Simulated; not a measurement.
**GeH19N3Si6: a spread of methods and bases**

How do the results and run time of GeH19N3Si6 respond when the settings are drawn wide?

Program: an electronic-structure code, Gaussian basis. Level of theory: the settings change from run to run. These are calculated values, not measurements.

### Step 1. The molecule

An earlier PBE0-D4 in a triple-zeta def2 set relaxation fixed the geometry.

SMILES `[SiH3][N]([SiH3])[GeH]([N]([SiH3])[SiH3])[N]([SiH3])[SiH3]`, 29 atoms, charge 0, spin multiplicity 1.

Atoms are counted from 1 here; the program's logs count them from 0.

Bond lengths: Si1–N2 1.737 Å, Si1–H11 1.484 Å, Si1–H12 1.488 Å, Si1–H13 1.487 Å, N2–Si3 1.735 Å, N2–Ge4 1.838 Å, Si3–H14 1.488 Å, Si3–H15 1.488 Å, Si3–H16 1.485 Å, Ge4–N5 1.838 Å, Ge4–N8 1.838 Å, Ge4–H17 1.534 Å, N5–Si6 1.737 Å, N5–Si7 1.735 Å, Si6–H18 1.488 Å, Si6–H19 1.484 Å, Si6–H20 1.487 Å, Si7–H21 1.485 Å and more. Angles: N2–Si1–H11 111.9°, N2–Si1–H12 106.3°, N2–Si1–H13 112.2°, H11–Si1–H12 109.4°, H11–Si1–H13 108.5°, H12–Si1–H13 108.4°, Si1–N2–Si3 120.2°, Si1–N2–Ge4 119.4°, Si3–N2–Ge4 119.9°, N2–Si3–H14 107.4°, N2–Si3–H15 111.6°, N2–Si3–H16 111.3°, H14–Si3–H15 108.8°, H14–Si3–H16 109.5°, H15–Si3–H16 108.2°, N2–Ge4–N5 107.1°, N2–Ge4–N8 107.1°, N2–Ge4–H17 111.7° and more.

Geometry (Å):

```mol
GeH19N3Si6
  3D, bonds by distance, orders not assigned

 29 28  0  0  0  0  0  0  0  0999 V2000
   -2.1553    0.6372    1.4045 Si  0  0
   -1.4248    0.9467   -0.1408 N   0  0
   -2.0256    2.2227   -1.1518 Si  0  0
   -0.1585   -0.2172   -0.7892 Ge  0  0
    1.4742    0.6097   -0.6183 N   0  0
    1.5869    2.0962    0.2734 Si  0  0
    2.8413    0.0176   -1.5081 Si  0  0
   -0.1442   -1.6778    0.3266 N   0  0
    1.1712   -1.8853    1.4420 Si  0  0
   -1.3215   -2.9360    0.1214 Si  0  0
   -1.1439    0.5451    2.4870 H   0  0
   -3.0644    1.7846    1.6734 H   0  0
   -2.9621   -0.6121    1.4045 H   0  0
   -1.1894    2.2458   -2.3825 H   0  0
   -3.4440    1.9924   -1.5394 H   0  0
   -1.9389    3.5384   -0.4688 H   0  0
   -0.4440   -0.6155   -2.2425 H   0  0
    3.0301    2.4590    0.2995 H   0  0
    1.0903    1.9466    1.6642 H   0  0
    0.8360    3.2015   -0.3795 H   0  0
    4.0065   -0.2124   -0.6169 H   0  0
    3.2532    0.9689   -2.5760 H   0  0
    2.4376   -1.2679   -2.1398 H   0  0
    1.3185   -0.7191    2.3483 H   0  0
    0.8508   -3.0975    2.2439 H   0  0
    2.4670   -2.1099    0.7473 H   0  0
   -2.0152   -3.2399    1.3987 H   0  0
   -2.3127   -2.4584   -0.8806 H   0  0
   -0.6987   -4.1913   -0.3800 H   0  0
  1  2  8  0
  2  3  8  0
  2  4  8  0
  4  5  8  0
  5  6  8  0
  5  7  8  0
  4  8  8  0
  8  9  8  0
  8 10  8  0
  1 11  8  0
  1 12  8  0
  1 13  8  0
  3 14  8  0
  3 15  8  0
  3 16  8  0
  4 17  8  0
  6 18  8  0
  6 19  8  0
  6 20  8  0
  7 21  8  0
  7 22  8  0
  7 23  8  0
  9 24  8  0
  9 25  8  0
  9 26  8  0
 10 27  8  0
 10 28  8  0
 10 29  8  0
M  END
```

### Step 2. wB97X/aug-cc-pVTZ

This run has unrestricted orbitals, atoms shaken by 0.15 Å, finite nuclei, relativity set to none, the search for lower states set to full.

in.yaml

```yaml
crystal:
  periodic: [false, false, false]
  atoms:
    - {symbol: Si, position_ang: [-2.379038, 0.363493, 1.506323]}
    - {symbol: N, position_ang: [-1.262032, 0.864372, -0.218363]}
    - {symbol: Si, position_ang: [-2.064241, 2.271624, -1.066673]}
    - {symbol: Ge, position_ang: [-0.181293, -0.285370, -0.920017]}
    - {symbol: N, position_ang: [1.613676, 0.775611, -0.722194]}
    - {symbol: Si, position_ang: [1.487228, 2.254932, 0.336346]}
    - {symbol: Si, position_ang: [2.850587, -0.316480, -1.586712]}
    - {symbol: N, position_ang: [-0.447903, -1.689420, 0.310818]}
    - {symbol: Si, position_ang: [1.073852, -1.864848, 1.357252]}
    - {symbol: Si, position_ang: [-1.377931, -3.242925, 0.042107]}
    - {symbol: H, position_ang: [-1.156130, 0.790799, 2.432274]}
    - {symbol: H, position_ang: [-3.218486, 1.807124, 1.667924]}
    - {symbol: H, position_ang: [-3.191955, -0.608607, 1.418048]}
    - {symbol: H, position_ang: [-1.145376, 2.206480, -2.618943]}
    - {symbol: H, position_ang: [-3.589669, 1.776107, -1.915952]}
    - {symbol: H, position_ang: [-1.985330, 3.584260, -0.519979]}
    - {symbol: H, position_ang: [-0.609751, -0.486419, -2.132519]}
    - {symbol: H, position_ang: [2.776528, 2.414544, 0.034692]}
    - {symbol: H, position_ang: [1.305505, 2.131489, 1.936923]}
    - {symbol: H, position_ang: [0.952836, 3.198689, -0.433761]}
    - {symbol: H, position_ang: [3.849986, -0.141926, -0.476098]}
    - {symbol: H, position_ang: [3.247015, 1.050149, -2.465823]}
    - {symbol: H, position_ang: [2.538545, -1.152245, -2.106620]}
    - {symbol: H, position_ang: [1.233246, -0.513360, 2.322412]}
    - {symbol: H, position_ang: [0.640983, -3.316234, 2.215736]}
    - {symbol: H, position_ang: [2.547504, -1.839315, 0.488944]}
    - {symbol: H, position_ang: [-1.776842, -3.393805, 1.238176]}
    - {symbol: H, position_ang: [-2.332712, -2.437567, -1.061605]}
    - {symbol: H, position_ang: [-0.693237, -4.222994, -0.567993]}
basis:
  gaussian: {orbitals: aug-cc-pVTZ, nuclear_model: gaussian}
magnetization: {spin_polarized: true, initial_magnetization: 0}
hamiltonian: {xc: {name: wB97X}, pseudopotentials: {relativity: none}}
scf: {lower_state_search: full}
```

Launch:

```console
$ dft run in.yaml --threads 11 --pin off --events-out ev --progress --plain --max-ram 174080MiB --backend cuda --devices 0, --max-vram 75GiB
```

Log:

```text
Functional definition: wB97X
  name "wB97X"
  cite "Chai & Head-Gordon, J. Chem. Phys. 128, 084106 (2008) doi:10.1063/1.2834918"
  cite "Becke, J. Chem. Phys. 107, 8554 (1997) doi:10.1063/1.475007"
  parameter omega = 0.3/bohr
  parameter cx = 0.157706
  parameter cx1 = 0.726479
  parameter cx2 = 1.04760
  parameter cx3 = -5.70635
  parameter cx4 = 13.2794
  parameter css1 = -4.33879
  parameter css2 = 18.2308
  parameter css3 = -31.7430
  parameter css4 = 17.2901
  parameter cos1 = 2.37031
  parameter cos2 = -11.3995
  parameter cos3 = 6.58405
  parameter cos4 = -3.78132
  # The coefficients of nought are those of the uniform gas.
  exchange = spin_sum(e_x_unif_sr(omega)*poly(b97_u_x, 1 - cx, cx1, cx2, cx3, cx4)) + cx*exact_x_sr(omega)
      + exact_x_lr(omega)
  correlation = spin_sum(e_c_pw_same_spin*poly(b97_u_same, 1, css1, css2, css3, css4))
      + integral(e_c_pw_opposite_spin*poly(b97_u_opposite, 1, cos1, cos2, cos3, cos4))
4325 factors; their error is unknown
1566 factors; integrals over basis functions are off by at most 1.7e-5 eV
mean field evaluation 1: about -108535.8858 eV, gradient 7.1e1 eV
mean field evaluation 2: about -108512.3755 eV, gradient 9.8e1 eV
mean field evaluation 4: about -108556.1030 eV, gradient 6.4e0 eV
mean field evaluation 8: about -108556.2680 eV, gradient 2.9e-1 eV
mean field evaluation 16: about -108556.5349 eV, gradient 5.3e-3 eV
mean field -108556.53493632 eV, -3989.3790766474 hartree, gradient 4.9e-5 eV, S^2 0.000000; 0 other end points of the search recorded, 0 dependent functions left out
reference -108556.53481710 eV, -3989.3790722662 hartree; 78, 78 occupied and 856, 856 virtual orbitals, 4325 factors
Total energy: -108556.53481710 eV, -3989.3790722662 hartree
```

Wall time 23 s (1 × H100 with 11 threads of AMD EPYC 7R13, shared host); peak host memory 2.3 GiB.

⟨S²⟩ 0.000.

### Step 3. CAM-B3LYP/cc-pVTZ

Options: charge -1, multiplicity 2, restricted open-shell orbitals, atoms shaken by 0.03 Å, D3(BJ) dispersion.

in.yaml

```yaml
crystal:
  periodic: [false, false, false]
  atoms:
    - {symbol: Si, position_ang: [-2.134341, 0.622991, 1.422454]}
    - {symbol: N, position_ang: [-1.447891, 0.963985, -0.171285]}
    - {symbol: Si, position_ang: [-2.014416, 2.181700, -1.165855]}
    - {symbol: Ge, position_ang: [-0.113651, -0.230334, -0.806341]}
    - {symbol: N, position_ang: [1.463889, 0.631946, -0.583390]}
    - {symbol: Si, position_ang: [1.568409, 2.144040, 0.237167]}
    - {symbol: Si, position_ang: [2.877071, 0.034326, -1.490507]}
    - {symbol: N, position_ang: [-0.142985, -1.637451, 0.319639]}
    - {symbol: Si, position_ang: [1.110170, -1.908965, 1.443239]}
    - {symbol: Si, position_ang: [-1.384245, -2.933185, 0.132031]}
    - {symbol: H, position_ang: [-1.164498, 0.531076, 2.408244]}
    - {symbol: H, position_ang: [-3.053744, 1.833554, 1.663419]}
    - {symbol: H, position_ang: [-2.968661, -0.531759, 1.400268]}
    - {symbol: H, position_ang: [-1.214918, 2.259159, -2.388861]}
    - {symbol: H, position_ang: [-3.421493, 1.912017, -1.525145]}
    - {symbol: H, position_ang: [-1.963276, 3.521339, -0.496832]}
    - {symbol: H, position_ang: [-0.459064, -0.625374, -2.227961]}
    - {symbol: H, position_ang: [3.007347, 2.530259, 0.306160]}
    - {symbol: H, position_ang: [1.085101, 1.921258, 1.672528]}
    - {symbol: H, position_ang: [0.814419, 3.208212, -0.391823]}
    - {symbol: H, position_ang: [4.005736, -0.250894, -0.633507]}
    - {symbol: H, position_ang: [3.238036, 0.994092, -2.535154]}
    - {symbol: H, position_ang: [2.444349, -1.269221, -2.125799]}
    - {symbol: H, position_ang: [1.293995, -0.719617, 2.319996]}
    - {symbol: H, position_ang: [0.856234, -3.107058, 2.251577]}
    - {symbol: H, position_ang: [2.458775, -2.115113, 0.738122]}
    - {symbol: H, position_ang: [-2.013471, -3.182054, 1.396084]}
    - {symbol: H, position_ang: [-2.320367, -2.389214, -0.850337]}
    - {symbol: H, position_ang: [-0.712234, -4.200691, -0.378737]}
basis:
  gaussian: {orbitals: cc-pVTZ}
total_charge: -1
magnetization: {spin_polarized: false, initial_magnetization: 1}
hamiltonian: {xc: {name: CAM-B3LYP}, dispersion: d3bj}
output: {forces: true}
```

The command is unchanged.

Log (excerpt; [...] marks lines left out):

```text
Functional definition: CAM-B3LYP
  name "CAM-B3LYP"
  cite "Yanai, Tew & Handy, Chem. Phys. Lett. 393, 51 (2004) doi:10.1016/j.cplett.2004.06.011"
  cite "Iikura, Tsuneda, Yanai & Hirao, J. Chem. Phys. 115, 3540 (2001) doi:10.1063/1.1383587"
  cite "Becke, Phys. Rev. A 38, 3098 (1988) doi:10.1103/PhysRevA.38.3098"
  cite "Lee, Yang & Parr, Phys. Rev. B 37, 785 (1988) doi:10.1103/PhysRevB.37.785"
  cite "Vosko, Wilk & Nusair, Can. J. Phys. 58, 1200 (1980) doi:10.1139/p80-159"
[...]
  # Exact exchange under (alpha + beta erf(omega r))/r, Becke's under what is left of 1/r.
[...]
3776 factors; their error is unknown
964 factors; integrals over basis functions are off by at most 1.3e-5 eV
[...]
mean field -108572.87742576 eV, -3989.9796520571 hartree, gradient 1.6e-5 eV, S^2 0.750000; 6 other end points of the search recorded, 0 dependent functions left out
[...]
Atom 19 at     0.814419     3.208212    -0.391823 Å, force    -0.310329     0.564469    -0.228499 eV/Å
Atom 20 at     4.005736    -0.250894    -0.633507 Å, force     0.633797    -0.035243     0.320213 eV/Å
Atom 21 at     3.238036     0.994092    -2.535154 Å, force     0.246788     0.223193    -0.289701 eV/Å
Atom 22 at     2.444349    -1.269221    -2.125799 Å, force     0.065991     0.367986     0.180903 eV/Å
Atom 23 at     1.293995    -0.719617     2.319996 Å, force    -0.053646    -0.138910     0.080354 eV/Å
Atom 24 at     0.856234    -3.107058     2.251577 Å, force    -0.221104    -0.266931     0.148898 eV/Å
Atom 25 at     2.458775    -2.115113     0.738122 Å, force    -0.619080    -0.012723     0.404975 eV/Å
Atom 26 at    -2.013471    -3.182054     1.396084 Å, force    -0.574212    -0.342690     0.704744 eV/Å
Atom 27 at    -2.320367    -2.389214    -0.850337 Å, force    -0.338085     0.092310    -0.259014 eV/Å
Atom 28 at    -0.712234    -4.200691    -0.378737 Å, force    -0.445835     0.421957     0.183306 eV/Å
Dipole moment:    -0.229744     0.130101    -0.245338 e Å
```

It took 26 s on 1 × H100 with 11 threads of AMD EPYC 7R13, shared host; peak host memory 2.1 GiB.

Largest force 3.101 eV/Å.

### Step 4. r2SCAN/def2-TZVPP

Options: unrestricted orbitals, coordinates scaled by 1.12, D3(BJ) dispersion, the search for lower states set to light.

in.yaml

```yaml
crystal:
  periodic: [false, false, false]
  atoms:
    - {symbol: Si, position_ang: [-2.413926, 0.713635, 1.572991]}
    - {symbol: N, position_ang: [-1.595768, 1.060332, -0.157725]}
    - {symbol: Si, position_ang: [-2.268684, 2.489429, -1.290055]}
    - {symbol: Ge, position_ang: [-0.177522, -0.243250, -0.883936]}
    - {symbol: N, position_ang: [1.651127, 0.682890, -0.692470]}
    - {symbol: Si, position_ang: [1.777293, 2.347732, 0.306223]}
    - {symbol: Si, position_ang: [3.182207, 0.019701, -1.689098]}
    - {symbol: N, position_ang: [-0.161552, -1.879176, 0.365828]}
    - {symbol: Si, position_ang: [1.311797, -2.111539, 1.614999]}
    - {symbol: Si, position_ang: [-1.480124, -3.288357, 0.135928]}
    - {symbol: H, position_ang: [-1.281180, 0.610461, 2.785458]}
    - {symbol: H, position_ang: [-3.432100, 1.998727, 1.874240]}
    - {symbol: H, position_ang: [-3.317546, -0.685582, 1.573046]}
    - {symbol: H, position_ang: [-1.332076, 2.515265, -2.668447]}
    - {symbol: H, position_ang: [-3.857258, 2.231498, -1.724086]}
    - {symbol: H, position_ang: [-2.171599, 3.962990, -0.525092]}
    - {symbol: H, position_ang: [-0.497285, -0.689370, -2.511653]}
    - {symbol: H, position_ang: [3.393737, 2.754070, 0.335414]}
    - {symbol: H, position_ang: [1.221108, 2.180193, 1.863882]}
    - {symbol: H, position_ang: [0.936318, 3.585710, -0.425027]}
    - {symbol: H, position_ang: [4.487325, -0.237893, -0.690944]}
    - {symbol: H, position_ang: [3.643544, 1.085179, -2.885131]}
    - {symbol: H, position_ang: [2.730130, -1.420060, -2.396536]}
    - {symbol: H, position_ang: [1.476745, -0.805388, 2.630079]}
    - {symbol: H, position_ang: [0.952950, -3.469246, 2.513207]}
    - {symbol: H, position_ang: [2.762988, -2.363047, 0.837009]}
    - {symbol: H, position_ang: [-2.256975, -3.628702, 1.566542]}
    - {symbol: H, position_ang: [-2.590247, -2.753369, -0.986236]}
    - {symbol: H, position_ang: [-0.782578, -4.694304, -0.425563]}
basis:
  gaussian: {orbitals: def2-TZVPP}
magnetization: {spin_polarized: true, initial_magnetization: 0}
hamiltonian: {xc: {name: r2SCAN}, dispersion: d3bj}
scf: {lower_state_search: light}
```

Same command.

Log (excerpt; [...] marks lines left out):

```text
Warning: the engine holds no damping parameters fitted to this dispersion correction and functional, so the run takes those fitted to r2scan beside the three-body term, which d3bj leaves out (hamiltonian.dispersion, under Limitations)
Functional definition: r2SCAN
  name "r2SCAN"
  cite "Furness, Kaplan, Ning, Perdew & Sun, J. Phys. Chem. Lett. 11, 8208 (2020) doi:10.1021/acs.jpclett.0c02405"
  cite "Furness, Kaplan, Ning, Perdew & Sun, J. Phys. Chem. Lett. 11, 9248 (2020) doi:10.1021/acs.jpclett.0c03077"
  parent r2scan
[...]
3672 factors; their error is unknown
[...]
mean field -108556.30216649 eV, -3989.3705225141 hartree, gradient 2.4e-5 eV, S^2 0.000000; 0 other end points of the search recorded, 0 dependent functions left out
reference -108556.30219735 eV, -3989.3705236482 hartree; 78, 78 occupied and 581, 581 virtual orbitals, 3672 factors
Total energy: -108556.67471687 eV, -3989.3842134879 hartree
```

Wall time 16 s (1 × H100 with 11 threads of AMD EPYC 7R13, shared host); peak host memory 1.5 GiB.

⟨S²⟩ 0.000.

### Step 5. CCSD/def2-TZVP

in.yaml

```yaml
crystal:
  periodic: [false, false, false]
  atoms:
    - {symbol: Si, position_ang: [-2.155291, 0.637174, 1.404456]}
    - {symbol: N, position_ang: [-1.424793, 0.946725, -0.140826]}
    - {symbol: Si, position_ang: [-2.025610, 2.222705, -1.151835]}
    - {symbol: Ge, position_ang: [-0.158501, -0.217188, -0.789229]}
    - {symbol: N, position_ang: [1.474220, 0.609724, -0.618277]}
    - {symbol: Si, position_ang: [1.586869, 2.096189, 0.273413]}
    - {symbol: Si, position_ang: [2.841256, 0.017590, -1.508123]}
    - {symbol: N, position_ang: [-0.144242, -1.677836, 0.326632]}
    - {symbol: Si, position_ang: [1.171247, -1.885302, 1.441963]}
    - {symbol: Si, position_ang: [-1.321539, -2.936033, 0.121364]}
    - {symbol: H, position_ang: [-1.143911, 0.545054, 2.487016]}
    - {symbol: H, position_ang: [-3.064375, 1.784578, 1.673429]}
    - {symbol: H, position_ang: [-2.962095, -0.612126, 1.404505]}
    - {symbol: H, position_ang: [-1.189353, 2.245772, -2.382542]}
    - {symbol: H, position_ang: [-3.443980, 1.992409, -1.539362]}
    - {symbol: H, position_ang: [-1.938928, 3.538384, -0.468832]}
    - {symbol: H, position_ang: [-0.444004, -0.615509, -2.242547]}
    - {symbol: H, position_ang: [3.030122, 2.458991, 0.299477]}
    - {symbol: H, position_ang: [1.090275, 1.946601, 1.664180]}
    - {symbol: H, position_ang: [0.835998, 3.201527, -0.379489]}
    - {symbol: H, position_ang: [4.006540, -0.212404, -0.616915]}
    - {symbol: H, position_ang: [3.253164, 0.968910, -2.576010]}
    - {symbol: H, position_ang: [2.437616, -1.267910, -2.139764]}
    - {symbol: H, position_ang: [1.318522, -0.719097, 2.348285]}
    - {symbol: H, position_ang: [0.850848, -3.097541, 2.243935]}
    - {symbol: H, position_ang: [2.466953, -2.109864, 0.747329]}
    - {symbol: H, position_ang: [-2.015156, -3.239913, 1.398699]}
    - {symbol: H, position_ang: [-2.312721, -2.458365, -0.880568]}
    - {symbol: H, position_ang: [-0.698730, -4.191343, -0.379967]}
basis:
  gaussian: {orbitals: def2-TZVP}
hamiltonian: {xc: {name: HF}}
correlation: {method: ccsd}
```

The command is unchanged.

Log (excerpt; [...] marks lines left out):

```text
Functional definition: HF
  name "HF"
  cite "Fock, Z. Phys. 61, 126 (1930) doi:10.1007/BF01340294"
  parent pbe
[...]
3162 factors; integrals over basis functions are off by at most 1.1e-3 eV
[...]
mean field -108401.93846066 eV, -3983.6977609563 hartree, gradient 1.7e-6 eV, S^2 0.000000; 0 other end points of the search recorded, 0 dependent functions left out
42 core orbitals not correlated: weight in the atoms' cores, before any rotation towards them, 1.000 or more for the frozen orbitals, at most 0.000 for the correlated occupied ones
reference -108401.93846066 eV, -3983.6977609563 hartree; 36, 36 occupied and 399, 399 virtual orbitals, 3162 factors
second order -43.36527058 eV of doubles, -0.00000000 eV of singles
cycle   1  -45.20694560 eV  change    -1.8e0 eV  update   1.7e-1
[...]
cycle   8  -47.00112191 eV  change    4.2e-6 eV  update   8.5e-5
Total energy: -108448.93958257 eV, -3985.4250203280 hartree
```

It took 26 s on 1 × H100 with 11 threads of AMD EPYC 7R13, shared host; peak host memory 1.1 GiB.

T1 0.013.

### Step 6. BLYP/aug-pcseg-2

Set apart from the defaults: unrestricted orbitals, the search for lower states set to light.

Changes to in.yaml since step 5:

```diff
@@ -33,4 +33,6 @@
 basis:
-  gaussian: {orbitals: def2-TZVP}
-hamiltonian: {xc: {name: HF}}
-correlation: {method: ccsd}
+  gaussian: {orbitals: aug-pcseg-2}
+magnetization: {spin_polarized: true, initial_magnetization: 0}
+hamiltonian: {xc: {name: BLYP}}
+scf: {lower_state_search: light}
+output: {forces: true}
```

Same command.

Log (excerpt; [...] marks lines left out):

```text
Functional definition: BLYP
  name "BLYP"
  cite "Becke, Phys. Rev. A 38, 3098 (1988) doi:10.1103/PhysRevA.38.3098"
  cite "Lee, Yang & Parr, Phys. Rev. B 37, 785 (1988) doi:10.1103/PhysRevB.37.785"
[...]
4152 factors; their error is unknown
[...]
mean field -108572.24092860 eV, -3989.9562612178 hartree, gradient 3.6e-5 eV, S^2 0.000000; 0 other end points of the search recorded, 0 dependent functions left out
[...]
reference -108572.24172487 eV, -3989.9562904804 hartree; 78, 78 occupied and 856, 856 virtual orbitals, 4152 factors
Total energy: -108572.24172487 eV, -3989.9562904804 hartree
Atom 0 at    -2.155291     0.637174     1.404456 Å, force    -0.291370    -0.019959     0.466270 eV/Å
Atom 1 at    -1.424793     0.946725    -0.140826 Å, force    -0.220721     0.209351     0.099220 eV/Å
[...]
Atom 19 at     0.835998     3.201527    -0.379489 Å, force     0.012829     0.049754     0.004728 eV/Å
Atom 20 at     4.006540    -0.212404    -0.616915 Å, force     0.053094    -0.010918     0.006109 eV/Å
Atom 21 at     3.253164     0.968910    -2.576010 Å, force     0.032997     0.027571    -0.053118 eV/Å
Atom 22 at     2.437616    -1.267910    -2.139764 Å, force     0.025190    -0.024993    -0.036245 eV/Å
Atom 23 at     1.318522    -0.719097     2.348285 Å, force     0.025304    -0.000625     0.045474 eV/Å
Atom 24 at     0.850848    -3.097541     2.243935 Å, force     0.013717    -0.030195     0.039996 eV/Å
Atom 25 at     2.466953    -2.109864     0.747329 Å, force     0.039129    -0.027242     0.020821 eV/Å
Atom 26 at    -2.015156    -3.239913     1.398699 Å, force    -0.032995    -0.032511     0.029013 eV/Å
Atom 27 at    -2.312721    -2.458365    -0.880568 Å, force    -0.035330    -0.027723    -0.023019 eV/Å
Atom 28 at    -0.698730    -4.191343    -0.379967 Å, force     0.007262    -0.064213    -0.022719 eV/Å
Dipole moment:    -0.015282    -0.021303    -0.077643 e Å
```

Run time: 25 s. Hardware: 1 × H100 with 11 threads of AMD EPYC 7R13, shared host; peak host memory 1.8 GiB.

Largest force 0.663 eV/Å, dipole 0.39 D, ⟨S²⟩ 0.000.

### Step 7. B2PLYP/aug-pcseg-2

Options: multiplicity 3, high accuracy.

Changes to in.yaml since step 6:

```diff
@@ -34,5 +34,4 @@
   gaussian: {orbitals: aug-pcseg-2}
-magnetization: {spin_polarized: true, initial_magnetization: 0}
-hamiltonian: {xc: {name: BLYP}}
-scf: {lower_state_search: light}
-output: {forces: true}
+magnetization: {spin_polarized: true, initial_magnetization: 2}
+hamiltonian: {xc: {name: B2PLYP}}
+accuracy: high
```

Launched as before.

Log (excerpt; [...] marks lines left out):

```text
Functional definition: B2PLYP
  name "B2PLYP"
  cite "Grimme, J. Chem. Phys. 124, 034108 (2006) doi:10.1063/1.2148954"
  cite "Becke, Phys. Rev. A 38, 3098 (1988) doi:10.1103/PhysRevA.38.3098"
  cite "Lee, Yang & Parr, Phys. Rev. B 37, 785 (1988) doi:10.1103/PhysRevB.37.785"
[...]
13813 factors; integrals over basis functions are off by at most 7.9e-9 eV
[...]
mean field -108518.49496395 eV, -3987.9811334474 hartree, gradient 5.5e-8 eV, S^2 2.009399; 14 other end points of the search recorded, 0 dependent functions left out
42 core orbitals not correlated: weight in the atoms' cores, before any rotation towards them, 1.000 or more for the frozen orbitals, at most 0.000 for the correlated occupied ones
reference -108518.49500948 eV, -3987.9811351208 hartree; 37, 35 occupied and 855, 857 virtual orbitals, 13813 factors
second order -54.13916599 eV of doubles, -0.00000000 eV of singles
Total energy: -108533.11258430 eV, -3988.5183210872 hartree
```

Wall time 1.9 min (1 × H100 with 11 threads of AMD EPYC 7R13, shared host); peak host memory 42 GiB.

⟨S²⟩ 2.009.

(Continued in part 2 of 2.)
